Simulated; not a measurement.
**C3H9AlO: one molecule under many settings**

Aim: run C3H9AlO under a spread of inputs, and see what each costs and gives.

The runs use an electronic-structure code, Gaussian basis; the settings change from run to run.

### 1 The relaxed structure

An earlier PBE0-D4 in a triple-zeta def2 set relaxation fixed the geometry.

SMILES `[CH3][Al]([CH3])[CH2]O`, 14 atoms, charge 0, spin multiplicity 1.

Atoms are counted from 1 here; the program's logs count them from 0.

Bond lengths: C1–Al2 1.960 Å, C1–H6 1.093 Å, C1–H7 1.096 Å, C1–H8 1.097 Å, Al2–C3 1.955 Å, Al2–C4 1.979 Å, C3–H9 1.093 Å, C3–H10 1.095 Å, C3–H11 1.096 Å, C4–O5 1.431 Å, C4–H12 1.104 Å, C4–H13 1.098 Å, O5–H14 0.959 Å. Angles: Al2–C1–H6 112.8°, Al2–C1–H7 111.5°, Al2–C1–H8 111.3°, H6–C1–H7 107.6°, H6–C1–H8 107.0°, H7–C1–H8 106.4°, C1–Al2–C3 122.4°, C1–Al2–C4 116.4°, C3–Al2–C4 121.2°, Al2–C3–H9 113.3°, Al2–C3–H10 111.2°, Al2–C3–H11 110.6°, H9–C3–H10 107.9°, H9–C3–H11 107.4°, H10–C3–H11 106.2°, Al2–C4–O5 115.6°, Al2–C4–H12 111.1°, Al2–C4–H13 108.7° and more.

Coordinates:

```xyz
14

C    -1.5850    0.9341    0.4576
Al    0.1164   -0.0119    0.2338
C     1.3022   -0.4030    1.7376
C     0.5704   -0.5820   -1.6058
O    -0.2640   -0.0523   -2.6411
H    -1.7334    1.3023    1.4760
H    -1.6588    1.7927   -0.2189
H    -2.4364    0.2831    0.2248
H     2.1534   -1.0316    1.4643
H     0.7621   -0.9030    2.5485
H     1.7024    0.5243    2.1634
H     0.6167   -1.6820   -1.6806
H     1.5934   -0.2542   -1.8342
H    -1.1522    0.0545   -2.2965
```

### 2 RPBE/aug-pcseg-2

Set apart from the defaults: charge +1, multiplicity 2, D3(BJ) with three-body dispersion, relativity set to none, the search for lower states set to off.

Input file in.yaml:

```yaml
crystal:
  periodic: [false, false, false]
  atoms:
    - {symbol: C, position_ang: [-1.584980, 0.934130, 0.457641]}
    - {symbol: Al, position_ang: [0.116373, -0.011948, 0.233789]}
    - {symbol: C, position_ang: [1.302244, -0.402979, 1.737569]}
    - {symbol: C, position_ang: [0.570427, -0.582002, -1.605803]}
    - {symbol: O, position_ang: [-0.263988, -0.052328, -2.641092]}
    - {symbol: H, position_ang: [-1.733421, 1.302286, 1.475955]}
    - {symbol: H, position_ang: [-1.658801, 1.792652, -0.218863]}
    - {symbol: H, position_ang: [-2.436368, 0.283050, 0.224790]}
    - {symbol: H, position_ang: [2.153353, -1.031567, 1.464281]}
    - {symbol: H, position_ang: [0.762096, -0.903020, 2.548521]}
    - {symbol: H, position_ang: [1.702350, 0.524300, 2.163428]}
    - {symbol: H, position_ang: [0.616739, -1.682039, -1.680648]}
    - {symbol: H, position_ang: [1.593356, -0.254214, -1.834233]}
    - {symbol: H, position_ang: [-1.152181, 0.054480, -2.296535]}
basis:
  gaussian: {orbitals: aug-pcseg-2}
total_charge: 1
magnetization: {spin_polarized: true, initial_magnetization: 1}
hamiltonian: {xc: {name: RPBE}, dispersion: d3bjatm, pseudopotentials: {relativity: none}}
scf: {lower_state_search: off}
```

Started as:

```sh
$ dft run in.yaml --threads 4 --pin off --events-out ev --progress --plain --max-ram 10444MiB
```

What it wrote:

```text
Functional definition: RPBE
  name "RPBE"
  cite "Hammer, Hansen & Nørskov, Phys. Rev. B 59, 7413 (1999) doi:10.1103/PhysRevB.59.7413"
  cite "Perdew, Burke & Ernzerhof, Phys. Rev. Lett. 77, 3865 (1996) doi:10.1103/PhysRevLett.77.3865"
  parameter kappa = 0.804
  parameter beta = 0.06672455060314922
  exchange = rpbe_x(kappa = kappa, mu = beta*pi^2/3)
  correlation = pbe_c(beta = beta)
these checks for a lower state are left out or cut short: stability, starts, cluster_reference, orbital_swaps, neighbouring_geometries, increment
1672 factors; their error is unknown
mean field evaluation 1: about -11864.0274 eV, gradient 8.4e1 eV
mean field evaluation 2: about -11822.5067 eV, gradient 1.1e2 eV
mean field evaluation 4: about -11889.9141 eV, gradient 2.9e1 eV
mean field evaluation 8: about -11895.1207 eV, gradient 5.5e0 eV
mean field evaluation 16: about -11895.3561 eV, gradient 1.0e-1 eV
mean field -11895.29038311 eV, -437.1438586619 hartree, gradient 1.2e-6 eV, S^2 0.752443; 0 other end points of the search recorded, 0 dependent functions left out
reference -11895.29044626 eV, -437.1438609825 hartree; 24, 23 occupied and 417, 418 virtual orbitals, 1672 factors
Total energy: -11896.64516503 eV, -437.1936459790 hartree
Checks for a lower state left out: stability, starts, cluster_reference, orbital_swaps, neighbouring_geometries, increment
```

Run time: 13 s. Hardware: 4 threads of Intel Xeon Platinum 8259CL at 2.50GHz, shared host; peak memory 0.98 GiB.

⟨S²⟩ 0.752.

### 3 wPBEh/aug-cc-pVDZ

Options: high accuracy.

Edit in.yaml of step 2 so:

```diff
@@ -18,6 +18,5 @@
 basis:
-  gaussian: {orbitals: aug-pcseg-2}
-total_charge: 1
-magnetization: {spin_polarized: true, initial_magnetization: 1}
-hamiltonian: {xc: {name: RPBE}, dispersion: d3bjatm, pseudopotentials: {relativity: none}}
-scf: {lower_state_search: off}
+  gaussian: {orbitals: aug-cc-pVDZ}
+hamiltonian: {xc: {name: wPBEh}}
+accuracy: high
+output: {forces: true}
```

Same command.

What it wrote, shortened:

```text
Functional definition: wPBEh
  name "wPBEh"
  cite "Heyd, Scuseria & Ernzerhof, J. Chem. Phys. 118, 8207 (2003) doi:10.1063/1.1564060"
  cite "Krukau, Vydrov, Izmaylov & Scuseria, J. Chem. Phys. 125, 224106 (2006) doi:10.1063/1.2404663"
  cite "Heyd & Scuseria, J. Chem. Phys. 120, 7274 (2004) doi:10.1063/1.1668634"
  cite "Ernzerhof & Perdew, J. Chem. Phys. 109, 3313 (1998) doi:10.1063/1.476928"
  cite "Perdew, Burke & Ernzerhof, Phys. Rev. Lett. 77, 3865 (1996) doi:10.1103/PhysRevLett.77.3865"
  parent pbe
[...]
3950 factors; integrals over basis functions are off by at most 3.8e-9 eV
199 factors; integrals over basis functions are off by at most 1.8e-9 eV
[...]
mean field -11893.81667065 eV, -437.0897007280 hartree, gradient 5.1e-8 eV, S^2 0.000000; 0 other end points of the search recorded, 0 dependent functions left out
[...]
Atom 4 at    -0.263988    -0.052328    -2.641092 Å, force    -0.041117     0.027976    -0.161054 eV/Å
Atom 5 at    -1.733421     1.302286     1.475955 Å, force    -0.035484     0.073569     0.198877 eV/Å
Atom 6 at    -1.658801     1.792652    -0.218863 Å, force    -0.024776     0.170359    -0.135696 eV/Å
Atom 7 at    -2.436368     0.283050     0.224790 Å, force    -0.177179    -0.124486    -0.049018 eV/Å
Atom 8 at     2.153353    -1.031567     1.464281 Å, force     0.173750    -0.125845    -0.048499 eV/Å
Atom 9 at     0.762096    -0.903020     2.548521 Å, force    -0.107006    -0.095621     0.168696 eV/Å
Atom 10 at     1.702350     0.524300     2.163428 Å, force     0.080174     0.187516     0.092006 eV/Å
Atom 11 at     0.616739    -1.682039    -1.680648 Å, force     0.005433    -0.196822    -0.025981 eV/Å
Atom 12 at     1.593356    -0.254214    -1.834233 Å, force     0.192819     0.062809    -0.066068 eV/Å
Atom 13 at    -1.152181     0.054480    -2.296535 Å, force    -0.079993     0.028123    -0.002919 eV/Å
Dipole moment:    -0.075326    -0.038215     0.406806 e Å
```

It took 19 s on 4 threads of Intel Xeon Platinum 8259CL at 2.50GHz, shared host; peak memory 1.4 GiB.

Largest force 0.224 eV/Å, dipole 2.00 D.

### 4 BCCD(T)/def2-mTZVPP

This run has a grid of angular degree 23, high accuracy.

Edit in.yaml of step 3 so:

```diff
@@ -18,5 +18,5 @@
 basis:
-  gaussian: {orbitals: aug-cc-pVDZ}
-hamiltonian: {xc: {name: wPBEh}}
+  gaussian: {orbitals: def2-mTZVPP, final_grid: {core_spheres: 8, valence_spheres: 7, degree: 23}}
+hamiltonian: {xc: {name: HF}}
+correlation: {method: bccd_t}
 accuracy: high
-output: {forces: true}
```

Launched as before.

What it wrote, shortened:

```text
Functional definition: HF
  name "HF"
  cite "Fock, Z. Phys. 61, 126 (1930) doi:10.1007/BF01340294"
  parent pbe
[...]
3360 factors; integrals over basis functions are off by at most 7.7e-8 eV
[...]
mean field -11855.55041701 eV, -435.6834418445 hartree, gradient 6.9e-8 eV, S^2 0.000000; 0 other end points of the search recorded, 0 dependent functions left out
9 core orbitals not correlated: weight in the atoms' cores, before any rotation towards them, 1.000 or more for the frozen orbitals, at most 0.000 for the correlated occupied ones
reference -11855.55041701 eV, -435.6834418445 hartree; 15, 15 occupied and 124, 124 virtual orbitals, 3360 factors
second order -19.76559946 eV of doubles, -0.00000000 eV of singles
cycle   1  -20.59619420 eV  change   -8.3e-1 eV  update   9.2e-2
[...]
cycle  22  -21.17112071 eV  change    1.0e-9 eV  update  9.1e-10
perturbative correction -0.71771864 eV, -0.0263756735 hartree
Total energy: -11877.43925637 eV, -436.4878418539 hartree
```

Run time: 56 s. Hardware: 4 threads of Intel Xeon Platinum 8259CL at 2.50GHz, shared host; peak memory 3.5 GiB.

### 5 CAM-B3LYP/ANO-RCC-VTZP

Options: a point charge of 0.50 e beside it, high accuracy.

Edit in.yaml of step 4 so:

```diff
@@ -18,5 +18,5 @@
 basis:
-  gaussian: {orbitals: def2-mTZVPP, final_grid: {core_spheres: 8, valence_spheres: 7, degree: 23}}
-hamiltonian: {xc: {name: HF}}
-correlation: {method: bccd_t}
+  gaussian: {orbitals: ANO-RCC-VTZP, point_charges: [{charge: 0.50, position_ang: [6.881, -0.777, -0.421]}]}
+hamiltonian: {xc: {name: CAM-B3LYP}}
 accuracy: high
+output: {forces: true}
```

Same command.

What it wrote, shortened:

```text
Functional definition: CAM-B3LYP
  name "CAM-B3LYP"
  cite "Yanai, Tew & Handy, Chem. Phys. Lett. 393, 51 (2004) doi:10.1016/j.cplett.2004.06.011"
  cite "Iikura, Tsuneda, Yanai & Hirao, J. Chem. Phys. 115, 3540 (2001) doi:10.1063/1.1383587"
  cite "Becke, Phys. Rev. A 38, 3098 (1988) doi:10.1103/PhysRevA.38.3098"
  cite "Lee, Yang & Parr, Phys. Rev. B 37, 785 (1988) doi:10.1103/PhysRevB.37.785"
  cite "Vosko, Wilk & Nusair, Can. J. Phys. 58, 1200 (1980) doi:10.1139/p80-159"
[...]
  # Exact exchange under (alpha + beta erf(omega r))/r, Becke's under what is left of 1/r.
[...]
5483 factors; integrals over basis functions are off by at most 3.5e-9 eV
897 factors; integrals over basis functions are off by at most 1.8e-9 eV
[...]
mean field -11916.77570472 eV, -437.9334296679 hartree, gradient 3.6e-8 eV, S^2 0.000000; 0 other end points of the search recorded, 0 dependent functions left out
[...]
Atom 4 at    -0.263988    -0.052328    -2.641092 Å, force    -0.083515    -0.021736     0.060497 eV/Å
Atom 5 at    -1.733421     1.302286     1.475955 Å, force     0.006259    -0.035948    -0.110388 eV/Å
Atom 6 at    -1.658801     1.792652    -0.218863 Å, force     0.001593    -0.086711     0.075765 eV/Å
Atom 7 at    -2.436368     0.283050     0.224790 Å, force     0.087836     0.070372     0.027382 eV/Å
Atom 8 at     2.153353    -1.031567     1.464281 Å, force    -0.068443     0.027040     0.049121 eV/Å
Atom 9 at     0.762096    -0.903020     2.548521 Å, force     0.067172     0.047914    -0.095606 eV/Å
Atom 10 at     1.702350     0.524300     2.163428 Å, force    -0.045662    -0.086750    -0.031191 eV/Å
Atom 11 at     0.616739    -1.682039    -1.680648 Å, force    -0.023637     0.134577    -0.018930 eV/Å
Atom 12 at     1.593356    -0.254214    -1.834233 Å, force    -0.098157    -0.021695    -0.019754 eV/Å
Atom 13 at    -1.152181     0.054480    -2.296535 Å, force     0.006822     0.039079    -0.113776 eV/Å
Dipole moment:    -0.174931    -0.026459     0.435110 e Å
```

Wall time 7.1 min (4 threads of Intel Xeon Platinum 8259CL at 2.50GHz, shared host); peak memory 3.9 GiB.

Largest force 0.323 eV/Å, dipole 2.26 D.

### 6 revPBE0/def2-TZVP

Set apart from the defaults: density fitting with cc-pVTZ-jkfit, a point charge of -1.00 e beside it, D3(BJ) dispersion.

Edit in.yaml of step 5 so:

```diff
@@ -18,5 +18,3 @@
 basis:
-  gaussian: {orbitals: ANO-RCC-VTZP, point_charges: [{charge: 0.50, position_ang: [6.881, -0.777, -0.421]}]}
-hamiltonian: {xc: {name: CAM-B3LYP}}
-accuracy: high
-output: {forces: true}
+  gaussian: {orbitals: def2-TZVP, fitting: {mean_field: cc-pVTZ-jkfit}, point_charges: [{charge: -1.00, position_ang: [6.065, -0.018, -0.552]}]}
+hamiltonian: {xc: {name: revPBE0}, dispersion: d3bj}
```

The command is unchanged.

What it wrote:

```text
Functional definition: revPBE0
  name "revPBE0"
  cite "Zhang & Yang, Phys. Rev. Lett. 80, 890 (1998) doi:10.1103/PhysRevLett.80.890"
  cite "Adamo & Barone, J. Chem. Phys. 110, 6158 (1999) doi:10.1063/1.478522"
  cite "Perdew, Burke & Ernzerhof, Phys. Rev. Lett. 77, 3865 (1996) doi:10.1103/PhysRevLett.77.3865"
  parameter a = 0.25
  parameter kappa = 1.245
  parameter beta = 0.06672455060314922
  exchange = (1 - a)*pbe_x(kappa = kappa, mu = beta*pi^2/3) + a*exact_x
  correlation = pbe_c(beta = beta)
707 factors; integrals over basis functions are off by at most 6.8e-1 eV
mean field evaluation 1: about -11885.7344 eV, gradient 8.3e1 eV
mean field evaluation 2: about -11880.1843 eV, gradient 9.4e1 eV
mean field evaluation 4: about -11900.3925 eV, gradient 4.8e0 eV
mean field evaluation 8: about -11900.4330 eV, gradient 3.6e-2 eV
mean field -11900.43299474 eV, -437.3328461536 hartree, gradient 2.2e-5 eV, S^2 0.000000; 0 other end points of the search recorded, 0 dependent functions left out
reference -11900.43303925 eV, -437.3328477892 hartree; 24, 24 occupied and 191, 191 virtual orbitals, 707 factors
Total energy: -11900.96277242 eV, -437.3523151243 hartree
```

Wall time 2.2 s (4 threads of Intel Xeon Platinum 8259CL at 2.50GHz, shared host); peak memory 0.37 GiB.

### 7 HSE06/6-31++G**

This run has D3(BJ) dispersion, the search for lower states set to light.

Edit in.yaml of step 6 so:

```diff
@@ -18,3 +18,4 @@
 basis:
-  gaussian: {orbitals: def2-TZVP, fitting: {mean_field: cc-pVTZ-jkfit}, point_charges: [{charge: -1.00, position_ang: [6.065, -0.018, -0.552]}]}
-hamiltonian: {xc: {name: revPBE0}, dispersion: d3bj}
+  gaussian: {orbitals: "6-31++G**"}
+hamiltonian: {xc: {name: HSE06}, dispersion: d3bj}
+scf: {lower_state_search: light}
```

Launched as before.

What it wrote, shortened:

```text
Functional definition: HSE06
  name "HSE06"
  cite "Heyd, Scuseria & Ernzerhof, J. Chem. Phys. 118, 8207 (2003) doi:10.1063/1.1564060"
  cite "Krukau, Vydrov, Izmaylov & Scuseria, J. Chem. Phys. 125, 224106 (2006) doi:10.1063/1.2404663"
  cite "Heyd & Scuseria, J. Chem. Phys. 120, 7274 (2004) doi:10.1063/1.1668634"
  cite "Ernzerhof & Perdew, J. Chem. Phys. 109, 3313 (1998) doi:10.1063/1.476928"
  cite "Perdew, Burke & Ernzerhof, Phys. Rev. Lett. 77, 3865 (1996) doi:10.1103/PhysRevLett.77.3865"
  parent pbe
[...]
  # The whole range is PBE's own exchange, as in plane waves. The composition of these papers is wPBEh.
[...]
1587 factors; their error is unknown
166 factors; integrals over basis functions are off by at most 6.7e-7 eV
[...]
mean field -11891.97399056 eV, -437.0219834836 hartree, gradient 7.7e-5 eV, S^2 0.000000; 0 other end points of the search recorded, 0 dependent functions left out
reference -11891.97408012 eV, -437.0219867750 hartree; 24, 24 occupied and 129, 129 virtual orbitals, 1587 factors
Total energy: -11892.14694279 eV, -437.0283393609 hartree
```

Wall time 2.4 s (4 threads of Intel Xeon Platinum 8259CL at 2.50GHz, shared host); peak memory 0.33 GiB.

### 8 B97M-V/def2-mTZVP

Set apart from the defaults: a point charge of -1.00 e beside it.

Edit in.yaml of step 7 so:

```diff
@@ -18,4 +18,4 @@
 basis:
-  gaussian: {orbitals: "6-31++G**"}
-hamiltonian: {xc: {name: HSE06}, dispersion: d3bj}
-scf: {lower_state_search: light}
+  gaussian: {orbitals: def2-mTZVP, point_charges: [{charge: -1.00, position_ang: [6.525, -0.424, -0.422]}]}
+hamiltonian: {xc: {name: B97M-V}}
+output: {forces: true}
```

The command is unchanged.

What it wrote, shortened:

```text
Functional definition: B97M-V
  name "B97M-V"
  cite "Mardirossian & Head-Gordon, J. Chem. Phys. 142, 074111 (2015) doi:10.1063/1.4907719"
  cite "Becke, J. Chem. Phys. 107, 8554 (1997) doi:10.1063/1.475007"
  cite "Vydrov & Van Voorhis, J. Chem. Phys. 133, 244103 (2010) doi:10.1063/1.3521275"
  # Of w^i u^j: cxij and so on, Table III.
[...]
  gx(w, u) = cx00 + cx01*u + cx02*u^2 + (cx10 + cx11*u)*w
  gss(w, u) = css00 + css02*u^2 + css10*w + (css32*w^3 + css42*w^4)*u^2
  gos(w, u) = cos00 + cos01*u + cos03*u^3 + cos10*w + cos32*w^3*u^2
[...]
      + integral(e_c_pw_mod_opposite_spin*gos(b97_w_opposite, b97_u_opposite)) + vv10(b, c)
1331 factors; their error is unknown
[...]
mean field -11901.14205297 eV, -437.3589035629 hartree, gradient 1.5e-5 eV, S^2 0.000000; 0 other end points of the search recorded, 0 dependent functions left out
[...]
Atom 4 at    -0.263988    -0.052328    -2.641092 Å, force    -0.172188     0.182611    -0.514505 eV/Å
Atom 5 at    -1.733421     1.302286     1.475955 Å, force    -0.053220    -0.001652    -0.112837 eV/Å
Atom 6 at    -1.658801     1.792652    -0.218863 Å, force    -0.075244    -0.058053     0.088944 eV/Å
Atom 7 at    -2.436368     0.283050     0.224790 Å, force    -0.007325     0.123514     0.032668 eV/Å
Atom 8 at     2.153353    -1.031567     1.464281 Å, force    -0.065630     0.158893     0.081536 eV/Å
Atom 9 at     0.762096    -0.903020     2.548521 Å, force     0.100436     0.033232     0.022676 eV/Å
Atom 10 at     1.702350     0.524300     2.163428 Å, force     0.042412    -0.164568    -0.006217 eV/Å
Atom 11 at     0.616739    -1.682039    -1.680648 Å, force     0.062905     0.060350    -0.052548 eV/Å
Atom 12 at     1.593356    -0.254214    -1.834233 Å, force    -0.132990    -0.108162     0.004426 eV/Å
Atom 13 at    -1.152181     0.054480    -2.296535 Å, force    -0.077598    -0.022449     0.095702 eV/Å
Dipole moment:     0.143681    -0.059643     0.377350 e Å
```

Wall time 6 s (4 threads of Intel Xeon Platinum 8259CL at 2.50GHz, shared host); peak memory 0.28 GiB.

Largest force 0.572 eV/Å, dipole 1.96 D.

### 9 PBE0-DH/6-31G

Options: the search for lower states set to off.

Edit in.yaml of step 8 so:

```diff
@@ -18,4 +18,5 @@
 basis:
-  gaussian: {orbitals: def2-mTZVP, point_charges: [{charge: -1.00, position_ang: [6.525, -0.424, -0.422]}]}
-hamiltonian: {xc: {name: B97M-V}}
+  gaussian: {orbitals: 6-31G}
+hamiltonian: {xc: {name: PBE0-DH}}
+scf: {lower_state_search: off}
 output: {forces: true}
```

The command is unchanged.

What it wrote, shortened:

```text
Functional definition: PBE0-DH
  name "PBE0-DH"
  cite "Brémond & Adamo, J. Chem. Phys. 135, 024106 (2011) doi:10.1063/1.3604569"
  cite "Perdew, Burke & Ernzerhof, Phys. Rev. Lett. 77, 3865 (1996) doi:10.1103/PhysRevLett.77.3865"
[...]
882 factors; integrals over basis functions are off by at most 2.6e-4 eV
[...]
mean field -11885.78714670 eV, -436.7946211655 hartree, gradient 3.3e-6 eV, S^2 0.000000; 0 other end points of the search recorded, 0 dependent functions left out
9 core orbitals not correlated: weight in the atoms' cores, before any rotation towards them, 1.000 or more for the frozen orbitals, at most 0.000 for the correlated occupied ones
reference -11885.78716382 eV, -436.7946217946 hartree; 15, 15 occupied and 43, 43 virtual orbitals, 882 factors
second order -14.67227556 eV of doubles, -0.00000000 eV of singles
[...]
Atom 5 at    -1.733421     1.302286     1.475955 Å, force     0.041942    -0.017583    -0.008529 eV/Å
Atom 6 at    -1.658801     1.792652    -0.218863 Å, force     0.017650     0.015979     0.010404 eV/Å
Atom 7 at    -2.436368     0.283050     0.224790 Å, force    -0.008395    -0.014853     0.010304 eV/Å
Atom 8 at     2.153353    -1.031567     1.464281 Å, force    -0.020040     0.001032    -0.018663 eV/Å
Atom 9 at     0.762096    -0.903020     2.548521 Å, force    -0.008496    -0.013558    -0.014374 eV/Å
Atom 10 at     1.702350     0.524300     2.163428 Å, force     0.009427     0.005674    -0.005085 eV/Å
Atom 11 at     0.616739    -1.682039    -1.680648 Å, force    -0.015302     0.030001     0.009137 eV/Å
Atom 12 at     1.593356    -0.254214    -1.834233 Å, force    -0.078326    -0.011115     0.006350 eV/Å
Atom 13 at    -1.152181     0.054480    -2.296535 Å, force    -0.543254     0.107547    -0.120337 eV/Å
Dipole moment:    -0.101319    -0.058563     0.523730 e Å
Checks for a lower state left out: starts, cluster_reference, orbital_swaps, neighbouring_geometries, increment
```

Run time: 3.2 s. Hardware: 4 threads of Intel Xeon Platinum 8259CL at 2.50GHz, shared host.

Largest force 1.066 eV/Å, dipole 2.58 D.

### 10 RPA/cc-pVTZ

This run has charge +1, multiplicity 2, finite nuclei, high accuracy, the search for lower states set to light.

Edit in.yaml of step 9 so:

```diff
@@ -18,5 +18,8 @@
 basis:
-  gaussian: {orbitals: 6-31G}
-hamiltonian: {xc: {name: PBE0-DH}}
-scf: {lower_state_search: off}
-output: {forces: true}
+  gaussian: {orbitals: cc-pVTZ, nuclear_model: gaussian}
+total_charge: 1
+magnetization: {spin_polarized: true, initial_magnetization: 1}
+hamiltonian: {xc: {name: HF}}
+correlation: {method: rpa}
+accuracy: high
+scf: {lower_state_search: light}
```

The command is unchanged.

What it wrote:

```text
Functional definition: HF
  name "HF"
  cite "Fock, Z. Phys. 61, 126 (1930) doi:10.1007/BF01340294"
  parent pbe
  exchange = exact_x
  correlation = 0
5153 factors; integrals over basis functions are off by at most 2.5e-8 eV
mean field evaluation 1: about -11840.7724 eV, gradient 3.8e1 eV
mean field evaluation 2: about -11840.7778 eV, gradient 3.8e1 eV
mean field evaluation 4: about -11847.1139 eV, gradient 4.4e0 eV
mean field evaluation 8: about -11847.2838 eV, gradient 2.9e-1 eV
mean field evaluation 16: about -11846.8593 eV, gradient 3.3e0 eV
mean field evaluation 32: about -11846.9249 eV, gradient 2.0e0 eV
mean field -11847.28744852 eV, -435.3797833532 hartree, gradient 6.4e-8 eV, S^2 0.769802; 4 other end points of the search recorded, 0 dependent functions left out
9 core orbitals not correlated: weight in the atoms' cores, before any rotation towards them, 1.000 or more for the frozen orbitals, at most 0.000 for the correlated occupied ones
reference -11847.28744852 eV, -435.3797833532 hartree; 15, 14 occupied and 256, 257 virtual orbitals, 5153 factors
Total energy: -11875.13334238 eV, -436.4031010779 hartree
```

It took 68 s on 4 threads of Intel Xeon Platinum 8259CL at 2.50GHz, shared host; peak memory 2.9 GiB.

⟨S²⟩ 0.770.

### 11 The runs in one table

```tsv
level	charge	multiplicity	geometry	functions	energy (eV)	time
RPBE/aug-pcseg-2	1	2	relaxed	441	-11896.645	13 s
wPBEh/aug-cc-pVDZ	0	1	relaxed	200	-11893.817	19 s
BCCD(T)/def2-mTZVPP	0	1	relaxed	148	-11877.439	56 s
CAM-B3LYP/ANO-RCC-VTZP	0	1	relaxed, point charge	280	-11916.776	7.1 min
revPBE0/def2-TZVP	0	1	relaxed, point charge	215	-11900.963	2.2 s
HSE06/6-31++G**	0	1	relaxed	153	-11892.147	2.4 s
B97M-V/def2-mTZVP	0	1	relaxed, point charge	130	-11901.142	6 s
PBE0-DH/6-31G	0	1	relaxed	67	-11887.621	3.2 s
RPA/cc-pVTZ	1	2	relaxed	280	-11875.133	68 s
```

### 12 Results

| quantity | value |
| --- | --- |
| runs | 9 |
| quickest | revPBE0/def2-TZVP, 2.2 s |
| slowest | CAM-B3LYP/ANO-RCC-VTZP, 7.1 min |
| spread of total energies, same state and geometry | 16.4 eV |
| dipole, same state and geometry | 2.00 to 2.58 D |

**Reading.** CAM-B3LYP/ANO-RCC-VTZP took 196 times as long as revPBE0/def2-TZVP. The jobs differ in tasks and options as well as level. Total energies at one charge and spin differ by 16 eV between levels, so only differences within one level mean anything. At the PBE0-D4/def2-TZVP geometry and in the same state, runs without warnings or point charges leave forces up to 1.07 eV/Å (PBE0-DH/6-31G).
